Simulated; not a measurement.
**BH₃SSeSi: a short trajectory**

Aim: follow BH₃SSeSi for 50 steps with a Nosé-Hoover thermostat (1500 K) and see how far bonds stretch and how energy moves between motion and potential.

Program: an electronic-structure code, Gaussian basis. Level of theory: BLYP/def2-SVP. These are calculated values, not measurements.

## Step 1: The relaxed structure

An earlier PBE0-D4 in a triple-zeta def2 set relaxation fixed the geometry.

SMILES `[SeH][SiH]1BS1`, 7 atoms, charge 0, spin multiplicity 1.

Atoms are counted from 1 here; the program's logs count them from 0.

Bond lengths: Se1–Si2 2.262 Å, Se1–H5 1.470 Å, Si2–B3 1.926 Å, Si2–S4 2.172 Å, Si2–H6 1.479 Å, B3–S4 1.767 Å, B3–H7 1.184 Å. Angles: Si2–Se1–H5 93.1°, Se1–Si2–B3 122.9°, Se1–Si2–S4 118.6°, Se1–Si2–H6 110.7°, B3–Si2–S4 50.6°, B3–Si2–H6 125.2°, S4–Si2–H6 112.6°, Si2–B3–S4 71.9°, Si2–B3–H7 154.9°, S4–B3–H7 133.1°, Si2–S4–B3 57.4°.

Coordinates:

```
Se   -1.4187    1.3266   -1.0830
Si    0.3080    0.2555   -0.0881
B     0.0839   -0.8891    1.4448
S     0.2656   -1.9138    0.0172
H    -0.6878    1.5006   -2.3461
H     1.6014    0.7754   -0.5830
H    -0.0911   -1.1233    2.5925
```

## Step 2: Dynamics

Input file in.yaml:

```yaml
crystal:
  periodic: [false, false, false]
  atoms:
    - {symbol: Se, position_ang: [-1.418725, 1.326576, -1.082996]}
    - {symbol: Si, position_ang: [0.307995, 0.255533, -0.088094]}
    - {symbol: B, position_ang: [0.083889, -0.889087, 1.444846]}
    - {symbol: S, position_ang: [0.265624, -1.913847, 0.017212]}
    - {symbol: H, position_ang: [-0.687763, 1.500607, -2.346088]}
    - {symbol: H, position_ang: [1.601400, 0.775430, -0.583048]}
    - {symbol: H, position_ang: [-0.091120, -1.123314, 2.592466]}
basis:
  gaussian: {orbitals: def2-SVP}
hamiltonian: {xc: {name: BLYP}}
md: {timestep: 2 fs, n_steps: 50, ensemble: nvt_nose_hoover, temperature: 1500, initial_velocities: maxwell_boltzmann, seed: 797}
```

Command:

```console
$ dft run in.yaml --threads 2 --pin off --events-out ev --progress --plain --max-ram 4352MiB
```

The log of the run, cut to the lines that bear on the results:

```text
Functional definition: BLYP
  name "BLYP"
  cite "Becke, Phys. Rev. A 38, 3098 (1988) doi:10.1103/PhysRevA.38.3098"
  cite "Lee, Yang & Parr, Phys. Rev. B 37, 785 (1988) doi:10.1103/PhysRevB.37.785"
[...]
1075 factors; their error is unknown
[...]
mean field -84774.46205531 eV, -3115.4040183385 hartree, gradient 1.8e-5 eV, S^2 0.000000; 0 other end points of the search recorded, 0 dependent functions left out
[...]
reference -84774.46236585 eV, -3115.4040297505 hartree; 36, 36 occupied and 61, 61 virtual orbitals, 1075 factors
md step     0: t =     0.00 fs  T =  1500.0 K  F+E_penalty+E_count = -84774.46205531 eV  E_kin = 0.969450 eV  conserved = -84773.49260532 eV  (28 SCF iters)
[...]
md step    12: t =    24.00 fs  T =  1062.9 K  F+E_penalty+E_count = -84774.16391901 eV  E_kin = 0.686961 eV  conserved = -84773.48688518 eV  (31 SCF iters)
[...]
md step    24: t =    48.00 fs  T =   497.3 K  F+E_penalty+E_count = -84773.73956014 eV  E_kin = 0.321406 eV  conserved = -84773.45284360 eV  (32 SCF iters)
[...]
md step    36: t =    72.00 fs  T =   790.5 K  F+E_penalty+E_count = -84773.89008522 eV  E_kin = 0.510931 eV  conserved = -84773.47166144 eV  (29 SCF iters)
[...]
md step    48: t =    96.00 fs  T =  1280.4 K  F+E_penalty+E_count = -84774.05888227 eV  E_kin = 0.827503 eV  conserved = -84773.46454268 eV  (29 SCF iters)
[...]
md step    49: t =    98.00 fs  T =  1287.3 K  F+E_penalty+E_count = -84774.00844130 eV  E_kin = 0.831990 eV  conserved = -84773.42682521 eV  (29 SCF iters)
[...]
md step    50: t =   100.00 fs  T =  1483.1 K  F+E_penalty+E_count = -84774.16051064 eV  E_kin = 0.958534 eV  conserved = -84773.47086226 eV  (28 SCF iters)
Total energy: -84774.16082425 eV, -3115.3929483013 hartree
Atom 0 at    -1.427099     1.302248    -1.107938 Å, force    -0.984462     0.058524     1.578456 eV/Å
Atom 1 at     0.372306     0.322739    -0.004109 Å, force     0.186884     0.238032     0.652831 eV/Å
Atom 2 at     0.297961    -1.002847     1.530172 Å, force    -0.111124     1.343139    -3.077663 eV/Å
Atom 3 at     0.143045    -1.870172    -0.027344 Å, force     0.355037    -0.690467     0.124405 eV/Å
Atom 4 at    -0.541709     1.306950    -2.206947 Å, force     0.963424     0.164340    -1.655089 eV/Å
Atom 5 at     1.612870     0.978828    -0.633413 Å, force    -0.348854    -0.540384     0.242579 eV/Å
Atom 6 at     0.218488    -1.268738     2.619856 Å, force    -0.060904    -0.573185     2.134480 eV/Å
Dipole moment:     0.138363     0.057550    -0.049793 e Å
```

Run time: 68 s. Hardware: 2 threads of Arm Neoverse V2, shared host.

## Step 3: The trajectory

Every 4 steps, with energies from the start:

| time (fs) | T (K) | potential (meV) | conserved (meV) | Si2–S4 (Å) |
| --- | --- | --- | --- | --- |
| 0.0 | 1500 | 0.0 | 0.00 | 2.172 |
| 8.0 | 1004 | 361.1 | 39.67 | 2.275 |
| 16.0 | 956 | 377.3 | 21.83 | 2.411 |
| 24.0 | 1063 | 298.1 | 5.72 | 2.536 |
| 32.0 | 545 | 686.1 | 50.36 | 2.627 |
| 40.0 | 229 | 909.6 | 63.01 | 2.692 |
| 48.0 | 497 | 722.5 | 39.76 | 2.735 |
| 56.0 | 594 | 680.5 | 42.13 | 2.743 |
| 64.0 | 380 | 861.6 | 67.44 | 2.711 |
| 72.0 | 791 | 572.0 | 20.94 | 2.650 |
| 80.0 | 1081 | 427.7 | 26.17 | 2.573 |
| 88.0 | 974 | 571.2 | 51.93 | 2.464 |
| 96.0 | 1280 | 403.2 | 28.06 | 2.301 |

Positions (Å) and forces (eV/Å) at 100.0 fs:

```xyz
7

Se   -1.427    1.302   -1.108   -0.984    0.059    1.578
Si    0.372    0.323   -0.004    0.187    0.238    0.653
B     0.298   -1.003    1.530   -0.111    1.343   -3.078
S     0.143   -1.870   -0.027    0.355   -0.690    0.124
H    -0.542    1.307   -2.207    0.963    0.164   -1.655
H     1.613    0.979   -0.633   -0.349   -0.540    0.243
H     0.218   -1.269    2.620   -0.061   -0.573    2.134
```

## Step 4: Results

```
                              quantity                           value
                                length              50 steps of 2.0 fs
     temperature, first and last frame                    1500, 1483 K
              temperature, second half  mean 813 K, from 380 to 1483 K
                swing of the potential                         910 meV
largest change of the conserved energy                       78.46 meV
                       range of Si2–S4                2.172 to 2.745 Å
```

What this shows: From 1500 K at the start the temperature swings between 229 and 1500 K: with 7 atoms it has no steady value yet; starting near a minimum, about half of the kinetic energy flows into the potential. The conserved energy moves by 78.46 meV, 8.6 % of the potential's swing: the step is long for the fastest motion. Si2–S4 swings most, by 0.57 Å; no bond breaks. A run of 100 fs gives no averages.
